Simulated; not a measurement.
# BN, B72CN70O defect cell: relaxing cell and atoms, single point and relaxing the atoms, part 3 of 4

Aim: for BN, B72CN70O defect cell, 6 runs in a chain (relaxing cell and atoms, single point and relaxing the atoms).

DFT LDA, scalar-relativistic, plane waves, PAW. Earlier steps stand in the parts before.

### Step 5. Relaxing the atoms

The COD entry's cell or inner coordinates are ideal or old and differ from later refinements, so a difference from it is no clean test against experiment.

It takes the final geometry of step 4.

Input file input.yaml:

```yaml
crystal:
  lattice:
    - [14.9110363183, 0.0, 0.0]
    - [-7.4555181592, 12.9133362484, 0.0]
    - [0.0, 0.0, 6.1713692142]
  atoms:
    - { symbol: B, position: [0.0556509493, 0.1109985229, 0.25] }
    - { symbol: B, position: [0.0559887689, 0.27768062, 0.25] }
    - { symbol: B, position: [0.0557122481, 0.4447185175, 0.25] }
    - { symbol: B, position: [0.0556909433, 0.6114029381, 0.25] }
    - { symbol: B, position: [0.055737059, 0.778094483, 0.25] }
    - { symbol: B, position: [0.055796501, 0.9447977067, 0.25] }
    - { symbol: B, position: [0.2220469456, 0.1110307639, 0.25] }
    - { symbol: B, position: [0.2223574896, 0.277861534, 0.25] }
    - { symbol: B, position: [0.2227393795, 0.4447543539, 0.25] }
    - { symbol: B, position: [0.2224849551, 0.6113715941, 0.25] }
    - { symbol: B, position: [0.222376329, 0.7779714261, 0.25] }
    - { symbol: B, position: [0.2222949432, 0.9445731611, 0.25] }
    - { symbol: B, position: [0.3888672014, 0.1111488269, 0.25] }
    - { symbol: B, position: [0.38884136, 0.2778084698, 0.25] }
    - { symbol: B, position: [0.3892061182, 0.4446964812, 0.25] }
    - { symbol: B, position: [0.3892218971, 0.6113711465, 0.25] }
    - { symbol: B, position: [0.3890857587, 0.7779248619, 0.25] }
    - { symbol: B, position: [0.3889853139, 0.9445219238, 0.25] }
    - { symbol: B, position: [0.5556352604, 0.1111670714, 0.25] }
    - { symbol: B, position: [0.5555849342, 0.2778809479, 0.25] }
    - { symbol: B, position: [0.5556854877, 0.4446269525, 0.25] }
    - { symbol: B, position: [0.5558174741, 0.6113553466, 0.25] }
    - { symbol: B, position: [0.5557474954, 0.7779150997, 0.25] }
    - { symbol: B, position: [0.5556807773, 0.9444688046, 0.25] }
    - { symbol: B, position: [0.7223485632, 0.111041324, 0.25] }
    - { symbol: B, position: [0.7223184995, 0.2778934101, 0.25] }
    - { symbol: B, position: [0.7223140811, 0.4446759071, 0.25] }
    - { symbol: B, position: [0.7224186043, 0.611410703, 0.25] }
    - { symbol: B, position: [0.7224195366, 0.7779895044, 0.25] }
    - { symbol: B, position: [0.7223419553, 0.9443987547, 0.25] }
    - { symbol: B, position: [0.8890493516, 0.110693245, 0.25] }
    - { symbol: B, position: [0.8890351228, 0.2778195459, 0.25] }
    - { symbol: B, position: [0.8889588688, 0.4447038842, 0.25] }
    - { symbol: B, position: [0.8890352716, 0.6114571667, 0.25] }
    - { symbol: B, position: [0.8891399129, 0.7781837431, 0.25] }
    - { symbol: B, position: [0.8890878573, 0.9446396513, 0.25] }
    - { symbol: B, position: [0.1119017912, 0.0547564201, 0.75] }
    - { symbol: B, position: [0.1136709134, 0.2217487405, 0.75] }
    - { symbol: B, position: [0.112146019, 0.3919640295, 0.75] }
    - { symbol: B, position: [0.1112298223, 0.556083577, 0.75] }
    - { symbol: B, position: [0.111024484, 0.7219953045, 0.75] }
    - { symbol: B, position: [0.1109394333, 0.8881389328, 0.75] }
    - { symbol: B, position: [0.2784357183, 0.055460639, 0.75] }
    - { symbol: B, position: [0.2777731152, 0.2217462023, 0.75] }
    - { symbol: B, position: [0.279136714, 0.389619862, 0.75] }
    - { symbol: B, position: [0.2777516613, 0.5558605752, 0.75] }
    - { symbol: B, position: [0.2777330324, 0.7223468766, 0.75] }
    - { symbol: B, position: [0.2776911863, 0.8887820537, 0.75] }
    - { symbol: B, position: [0.4444450283, 0.0554023435, 0.75] }
    - { symbol: B, position: [0.4444798952, 0.2221071789, 0.75] }
    - { symbol: B, position: [0.4446576017, 0.3887732666, 0.75] }
    - { symbol: B, position: [0.4446937914, 0.5557679787, 0.75] }
    - { symbol: B, position: [0.4442148093, 0.7221330819, 0.75] }
    - { symbol: B, position: [0.444191128, 0.8887624699, 0.75] }
    - { symbol: B, position: [0.6103932231, 0.0552918399, 0.75] }
    - { symbol: B, position: [0.6109140109, 0.2220773045, 0.75] }
    - { symbol: B, position: [0.6110560686, 0.3887479441, 0.75] }
    - { symbol: B, position: [0.6110844642, 0.5554079737, 0.75] }
    - { symbol: B, position: [0.6107151, 0.7218692103, 0.75] }
    - { symbol: B, position: [0.6106818294, 0.8886659035, 0.75] }
    - { symbol: B, position: [0.7763306666, 0.0552619292, 0.75] }
    - { symbol: B, position: [0.7770884758, 0.2218401453, 0.75] }
    - { symbol: B, position: [0.7774426652, 0.3887543925, 0.75] }
    - { symbol: B, position: [0.7776315262, 0.5553950918, 0.75] }
    - { symbol: B, position: [0.7776377833, 0.7219960856, 0.75] }
    - { symbol: B, position: [0.7767975326, 0.8878584369, 0.75] }
    - { symbol: B, position: [0.9423570452, 0.0539542392, 0.75] }
    - { symbol: B, position: [0.9413896326, 0.2203607175, 0.75] }
    - { symbol: B, position: [0.9438347137, 0.3890597538, 0.75] }
    - { symbol: B, position: [0.9442418778, 0.5555554875, 0.75] }
    - { symbol: B, position: [0.9442802906, 0.7220620923, 0.75] }
    - { symbol: B, position: [0.9444515837, 0.8889269042, 0.75] }
    - { symbol: C, position: [0.0548636303, 0.1114516569, 0.75], spin: 0.25 }
    - { symbol: O, position: [0.055387654, 0.2803142171, 0.75], spin: 0.25 }
    - { symbol: "N", position: [0.0551572602, 0.4440942578, 0.75] }
    - { symbol: "N", position: [0.0553582095, 0.6106384818, 0.75] }
    - { symbol: "N", position: [0.0553719721, 0.7768386824, 0.75] }
    - { symbol: "N", position: [0.0556243945, 0.9427601555, 0.75] }
    - { symbol: "N", position: [0.2239320032, 0.1110205423, 0.75] }
    - { symbol: "N", position: [0.2237676264, 0.2801364381, 0.75] }
    - { symbol: "N", position: [0.221508513, 0.4439353853, 0.75] }
    - { symbol: "N", position: [0.2219687332, 0.6108778322, 0.75] }
    - { symbol: "N", position: [0.2221058943, 0.7774329424, 0.75] }
    - { symbol: "N", position: [0.2224276075, 0.9440357943, 0.75] }
    - { symbol: "N", position: [0.3895666332, 0.1111168345, 0.75] }
    - { symbol: "N", position: [0.3891666253, 0.2779439506, 0.75] }
    - { symbol: "N", position: [0.3895064219, 0.4450188558, 0.75] }
    - { symbol: "N", position: [0.3884834948, 0.6108245325, 0.75] }
    - { symbol: "N", position: [0.3886367674, 0.7775531144, 0.75] }
    - { symbol: "N", position: [0.3888572388, 0.9442576017, 0.75] }
    - { symbol: "N", position: [0.5554808683, 0.1110962649, 0.75] }
    - { symbol: "N", position: [0.5557027336, 0.2777751943, 0.75] }
    - { symbol: "N", position: [0.5556528136, 0.4443649724, 0.75] }
    - { symbol: "N", position: [0.5553726251, 0.6108932359, 0.75] }
    - { symbol: "N", position: [0.5550921914, 0.7774675403, 0.75] }
    - { symbol: "N", position: [0.5551815336, 0.9442822725, 0.75] }
    - { symbol: "N", position: [0.7214435849, 0.1111856672, 0.75] }
    - { symbol: "N", position: [0.7222897652, 0.2777584522, 0.75] }
    - { symbol: "N", position: [0.7221755885, 0.4442561237, 0.75] }
    - { symbol: "N", position: [0.722046395, 0.6107618702, 0.75] }
    - { symbol: "N", position: [0.721288287, 0.7768391676, 0.75] }
    - { symbol: "N", position: [0.721491395, 0.944219912, 0.75] }
    - { symbol: "N", position: [0.8872590283, 0.1114888401, 0.75] }
    - { symbol: "N", position: [0.8893917692, 0.278036679, 0.75] }
    - { symbol: "N", position: [0.8887349351, 0.4442512831, 0.75] }
    - { symbol: "N", position: [0.8886982826, 0.6107209783, 0.75] }
    - { symbol: "N", position: [0.8885646387, 0.7772439632, 0.75] }
    - { symbol: "N", position: [0.8865922917, 0.9424944183, 0.75] }
    - { symbol: "N", position: [0.111351054, 0.0555838404, 0.25] }
    - { symbol: "N", position: [0.111479874, 0.2229013196, 0.25] }
    - { symbol: "N", position: [0.1112929877, 0.3890375012, 0.25] }
    - { symbol: "N", position: [0.1112374179, 0.5556285683, 0.25] }
    - { symbol: "N", position: [0.1112571365, 0.7222801502, 0.25] }
    - { symbol: "N", position: [0.1113094484, 0.8889493552, 0.25] }
    - { symbol: "N", position: [0.277946241, 0.0556311585, 0.25] }
    - { symbol: "N", position: [0.2779155801, 0.2224428712, 0.25] }
    - { symbol: "N", position: [0.2780315941, 0.3892787654, 0.25] }
    - { symbol: "N", position: [0.2779705949, 0.5557438431, 0.25] }
    - { symbol: "N", position: [0.2779099114, 0.7222597773, 0.25] }
    - { symbol: "N", position: [0.2779549624, 0.8889117053, 0.25] }
    - { symbol: "N", position: [0.4446228362, 0.055649951, 0.25] }
    - { symbol: "N", position: [0.4445860181, 0.2223665861, 0.25] }
    - { symbol: "N", position: [0.444597453, 0.3890860062, 0.25] }
    - { symbol: "N", position: [0.4446341774, 0.5557753729, 0.25] }
    - { symbol: "N", position: [0.4445672199, 0.7223341864, 0.25] }
    - { symbol: "N", position: [0.4445809924, 0.8889403857, 0.25] }
    - { symbol: "N", position: [0.6113047626, 0.055670517, 0.25] }
    - { symbol: "N", position: [0.6113100413, 0.2223633743, 0.25] }
    - { symbol: "N", position: [0.6112642993, 0.3890441675, 0.25] }
    - { symbol: "N", position: [0.6112565575, 0.5557193268, 0.25] }
    - { symbol: "N", position: [0.6112077135, 0.7223409015, 0.25] }
    - { symbol: "N", position: [0.6111555694, 0.8889426335, 0.25] }
    - { symbol: "N", position: [0.7778779328, 0.0556215873, 0.25] }
    - { symbol: "N", position: [0.7780563885, 0.2223899853, 0.25] }
    - { symbol: "N", position: [0.7779566829, 0.3890371686, 0.25] }
    - { symbol: "N", position: [0.7779224428, 0.555705418, 0.25] }
    - { symbol: "N", position: [0.7778982592, 0.7223656797, 0.25] }
    - { symbol: "N", position: [0.7777620883, 0.8889433933, 0.25] }
    - { symbol: "N", position: [0.9442837196, 0.0555578656, 0.25] }
    - { symbol: "N", position: [0.9448181378, 0.2224553692, 0.25] }
    - { symbol: "N", position: [0.9446469065, 0.3890236309, 0.25] }
    - { symbol: "N", position: [0.9445882038, 0.555675393, 0.25] }
    - { symbol: "N", position: [0.9445873227, 0.7223543647, 0.25] }
    - { symbol: "N", position: [0.9445602167, 0.8890163912, 0.25] }
magnetization:
  spin_polarized: true
scf:
  occupations: { method: explicit, values: { up: [[0, 1]], down: [[1, 0]] } }
  n_extra_bands: 6
output:
  forces: true
  stress: false
  eigenvalues: true
kpoints:
  mp_grid: { grid: [1, 1, 1] }
hamiltonian:
  xc: lda
relax:
  f_tol: 0.01
  max_steps: 60
```

The run is started by

```console
> dft run input.yaml --threads 8 --pin off --max-ram 20480MiB --backend cpu --events-out ev --progress --plain --runs-dir out
```

The program printed:

```text
Warning: RAYON_NUM_THREADS=8 ignored (pool sized by the plan → 8); use --threads N
scf.n_extra_bands = 6 over 289 filled bands (N_el = 576.0): the run solves 295 bands
Engine: dft, aarch64-unknown-linux-gnu
Pseudopotentials: kind: paw
Pseudopotential: B, paw, valence charge 3, recommended cutoff 420 eV (normal), B.paw
Pseudopotential: C, paw, valence charge 4, recommended cutoff 420 eV (normal), C.paw
Pseudopotential: O, paw, valence charge 6, recommended cutoff 420 eV (normal), O.paw
Pseudopotential: N, paw, valence charge 5, recommended cutoff 420 eV (normal), N.paw
Functional definition: SPW92
  exchange = slater_x
  correlation = pw_c
Crystal: 144 atoms, lattice volume = 1188.305 Å³
Basis set: ecut = 420 eV, 23151 PW (Γ)
Bands: 295, of which v1, the nominal top of the filled ones, is band 288 counted from 1 (287 counted from 0)
Symmetry: 2 space group operations
Space group: Pm (ITA 6), of the structure as read, at distance tolerance 1.1e-4 Å
Magnetic group: BNS 6.18 (UNI 25), of the structure as read, at distance tolerance 1.1e-4 Å
k-points: 1
Non-local potential: B, projectors of the file, l = 0: 2, l = 1: 2, l = 2: 1
Non-local potential: C, projectors of the file, l = 0: 2, l = 1: 2, l = 2: 1
Non-local potential: O, projectors of the file, l = 0: 2, l = 1: 2, l = 2: 1
Non-local potential: N, projectors of the file, l = 0: 2, l = 1: 2, l = 2: 1
PAW form: soft (Blöchl's): semilocal exchange-correlation on the pseudo side does not see the compensation charge
PAW frozen core: B, regenerated for the run's functional, and the local potential with it (the file was generated under x = pbe(κ = 0.804, μ = 0.2195149727645171), c = pbe(β = 0.06672455060314922))
PAW frozen core: C, regenerated for the run's functional, and the local potential with it (the file was generated under x = pbe(κ = 0.804, μ = 0.2195149727645171), c = pbe(β = 0.06672455060314922))
PAW frozen core: O, regenerated for the run's functional, and the local potential with it (the file was generated under x = pbe(κ = 0.804, μ = 0.2195149727645171), c = pbe(β = 0.06672455060314922))
PAW frozen core: N, regenerated for the run's functional, and the local potential with it (the file was generated under x = pbe(κ = 0.804, μ = 0.2195149727645171), c = pbe(β = 0.06672455060314922))
PAW one-centre angular grid: B, 110 points (default); XC on 64 Gauss nodes
PAW one-centre angular grid: C, 110 points (default); XC on 64 Gauss nodes
PAW one-centre angular grid: O, 110 points (default); XC on 64 Gauss nodes
PAW one-centre angular grid: N, 110 points (default); XC on 64 Gauss nodes
Starting moments: Σ|m| = 0.5 μB on 2 of 144 sites
Initial wavefunctions: pseudopotential atomic-orbital guess
Functional: x = slater, c = lda
SCF iter   1: F=—  HF=-38043.590502 eV  |F-HF|=—  |Δ(HF+E_count)|=         —  Δρ=7.91e-2 (↑7.91e-2 ↓7.83e-2)  dr2=3.00e2  dr2_m=6.22e-1  M=0.000 μB ∫|m|=1.776 μB  β_m=0.30  ethr=3.10e-3  ⟨swp⟩=6.0  Hψ=2990  notcnv=0
preconditioner: auto → Resta (q_TF=auto, 2.418 Å⁻¹)  ε∞=4.8  [insulator: Δε(μ)=0.012 eV  Ē_g=13.204 eV  n_scr=292 (ndim 8)  ℏωp=25.9 eV  f_vac=0.000  ε∞_Penn≈4.8]
spin=Collinear: Resta preconditioning applied to the charge; magnetization (m = ρ↑ − ρ↓) channel mixes plain (no charge-response kernel on spin).
SCF iter   2: F=—  HF=-37976.447861 eV  |F-HF|=—  |Δ(HF+E_count)|=    6.71e1  Δρ=4.69e-2 (↑4.62e-2 ↓4.69e-2)  dr2=1.02e2  dr2_m=1.74e-1  M=0.000 μB ∫|m|=1.715 μB  β_m=0.30  ethr=3.10e-3  ⟨swp⟩=2.0  Hψ=1362  notcnv=0
SCF iter   3: F=—  HF=-37940.792261 eV  |F-HF|=—  |Δ(HF+E_count)|=    3.57e1  Δρ=2.13e-2 (↑2.13e-2 ↓2.10e-2)  dr2=1.72e1  dr2_m=9.38e-2  M=0.000 μB ∫|m|=1.780 μB  β_m=0.30  ethr=3.10e-3  ⟨swp⟩=5.0  Hψ=1983  notcnv=0
SCF iter   4: F=—  HF=-37934.375947 eV  |F-HF|=—  |Δ(HF+E_count)|=    6.42e0  Δρ=1.04e-2 (↑1.04e-2 ↓9.74e-3)  dr2=3.48e0  dr2_m=5.73e-2  M=0.000 μB ∫|m|=1.858 μB  β_m=0.30  ethr=2.99e-3  ⟨swp⟩=2.0  Hψ=1020  notcnv=0
[... 136 lines left out ...]
  atom  87  N     -0.00734053    -0.04885176     0.00000000
  atom  88  N     -0.01277748    -0.01675647     0.00000000
  atom  89  N     -0.01216270    -0.00081785     0.00000000
  atom  90  N     -0.02611554     0.02577883     0.00000000
  atom  91  N     -0.01688097     0.00726214     0.00000000
  atom  92  N     -0.02014843     0.00803390     0.00000000
  atom  93  N     -0.02366828    -0.00922702     0.00000000
  atom  94  N      0.01000289    -0.02480704     0.00000000
  atom  95  N      0.01941753     0.00933617     0.00000000
  atom  96  N     -0.00234136     0.02943556     0.00000000
  atom  97  N      0.03774422     0.03838353     0.00000000
  atom  98  N     -0.01386723     0.01608720     0.00000000
  atom  99  N     -0.00885119    -0.00621648     0.00000000
  atom 100  N      0.01530285     0.01677859     0.00000000
  atom 101  N      0.04346681     0.03189502     0.00000000
  atom 102  N      0.05641446     0.02090121     0.00000000
  atom 103  N      0.09980151     0.02271532     0.00000000
  atom 104  N      0.02975854     0.00553496     0.00000000
  atom 105  N      0.00945919     0.02545739     0.00000000
  atom 106  N     -0.01957020     0.03197724     0.00000000
  atom 107  N      0.00725950     0.04728142     0.00000000
  atom 108  N      0.08968419     0.04605737     0.00000000
  atom 109  N     -0.04480939    -0.01230636     0.00000000
  atom 110  N      0.00854393    -0.05099417     0.00000000
  atom 111  N      0.02888953    -0.04840760     0.00000000
  atom 112  N     -0.00452207    -0.01154910     0.00000000
  atom 113  N     -0.02845595     0.04050214     0.00000000
  atom 114  N     -0.04429980     0.02657934     0.00000000
  atom 115  N     -0.04176788     0.01171233     0.00000000
  atom 116  N     -0.04076923    -0.05585907     0.00000000
  atom 117  N     -0.00889211    -0.06194506     0.00000000
  atom 118  N      0.00889192    -0.01274730     0.00000000
  atom 119  N     -0.00189101     0.00172083     0.00000000
  atom 120  N     -0.03754162     0.01587462     0.00000000
  atom 121  N     -0.01492592     0.00165410     0.00000000
  atom 122  N     -0.03779591    -0.01023671     0.00000000
  atom 123  N     -0.02118351    -0.02368771     0.00000000
  atom 124  N      0.01421045    -0.03520632     0.00000000
  atom 125  N      0.00327909    -0.00882904     0.00000000
  atom 126  N     -0.00431804     0.01485778     0.00000000
  atom 127  N     -0.00483836    -0.01246725     0.00000000
  atom 128  N     -0.00994351     0.00770696     0.00000000
  atom 129  N     -0.00363027    -0.00272233     0.00000000
  atom 130  N     -0.00178608    -0.00764644     0.00000000
  atom 131  N      0.03441484     0.01092896     0.00000000
  atom 132  N      0.03241347    -0.00659297     0.00000000
  atom 133  N      0.04349258    -0.00544450     0.00000000
  atom 134  N      0.02528809    -0.02980010     0.00000000
  atom 135  N     -0.01598598    -0.00481540     0.00000000
  atom 136  N     -0.00373745     0.04433177     0.00000000
  atom 137  N      0.03872827     0.02947440     0.00000000
  atom 138  N      0.05934532     0.00164046     0.00000000
  atom 139  N      0.06930148    -0.02054792     0.00000000
  atom 140  N      0.05744545    -0.04573679     0.00000000
  atom 141  N      0.02995147    -0.01493054     0.00000000
  atom 142  N     -0.00198530     0.00391178     0.00000000
  atom 143  N     -0.03635129     0.03856225     0.00000000
  atom 144  N      0.00775614     0.03146531     0.00000000
  max |Σ_I F_I| component: 5.12e-4 eV/Å
--- Band table (eV) ---
[... 2 lines left out ...]
End of that report.
Error: did not converge after 100 iterations: dr2 = 1.01e-1 (threshold 6.57e-7), under the density mixer `msr1`, which `scf.mixing.algorithm: auto` chose by the deck's other keys (type `scf.mixing.algorithm: msr1` to keep it); raise `scf.max_iter`, which need not help a stalled SCF, or adjust the mixing (`scf.mixing`) or, under a smearing, its width (`scf.occupations.width`, in either direction: another width is another result); this SCF holds its density and magnetisation to the symmetry operations that it keeps, and cannot end on a state that breaks one of them: if the state sought breaks one, re-run with `crystal.symmetry.detect: false`, without `crystal.symmetry.time_reversal: true`, on a non-collinear deck whose state breaks time reversal, with `crystal.symmetry.time_reversal: false` beside it (there exact exchange or a DFT+U term alone can polarise the run; a magnetic state wants starting moments), where the deck allows it (that run may end on another state, and need not converge either) — the other mixer that `auto` picks from is left to try (`scf.mixing.algorithm: broyden`); it can need more iterations, either can converge an SCF that the other leaves open, and the two can end on different states; the input reference at `scf.mixing.algorithm` says more, and from which start to try it
```

Run time: 4.1 min. Hardware: 8 threads of Arm Neoverse V1, shared host; peak memory 2.4 GiB.

The run did not reach its result, so its numbers are not used.

### Step 6. Single point

It takes the final geometry of step 4.

Changes to input.yaml since step 5:

```diff
@@ -163,4 +163 @@
   xc: lda
-relax:
-  f_tol: 0.01
-  max_steps: 60
```

The run is started by

```console
> dft run input.yaml --threads 8 --pin off --max-ram 20480MiB --backend cpu --events-out ev --progress --plain --runs-dir out
```

The program printed (excerpt; [...] marks lines left out):

```text
Warning: RAYON_NUM_THREADS=8 ignored (pool sized by the plan → 8); use --threads N
scf.n_extra_bands = 6 over 289 filled bands (N_el = 576.0): the run solves 295 bands
[...]
Pseudopotentials: kind: paw
Pseudopotential: B, paw, valence charge 3, recommended cutoff 420 eV (normal), B.paw
Pseudopotential: C, paw, valence charge 4, recommended cutoff 420 eV (normal), C.paw
Pseudopotential: O, paw, valence charge 6, recommended cutoff 420 eV (normal), O.paw
[...]
Fermi energy:    9.395947 eV
[...]
--- Forces (eV/Å), atoms counted from 1 ---
  atom   1  B     -0.12597067     0.01950786     0.00000000
  atom   2  B     -0.37541256     0.47180623     0.00000000
  atom   3  B     -0.17834834     0.17376524     0.00000000
  atom   4  B      0.10831687    -0.01880329     0.00000000
  atom   5  B      0.09368470    -0.12998337     0.00000000
  atom   6  B      0.24669300    -0.31954750     0.00000000
  atom   7  B      0.41759467    -0.05461960     0.00000000
  atom   8  B      0.11514421     0.46792928     0.00000000
[...]
--- Band table (eV) ---
[...]
```

Run time: 33 s. Hardware: 8 threads of Arm Neoverse V1, shared host; peak memory 2.4 GiB.

(Part 3 of 4 ends here.)
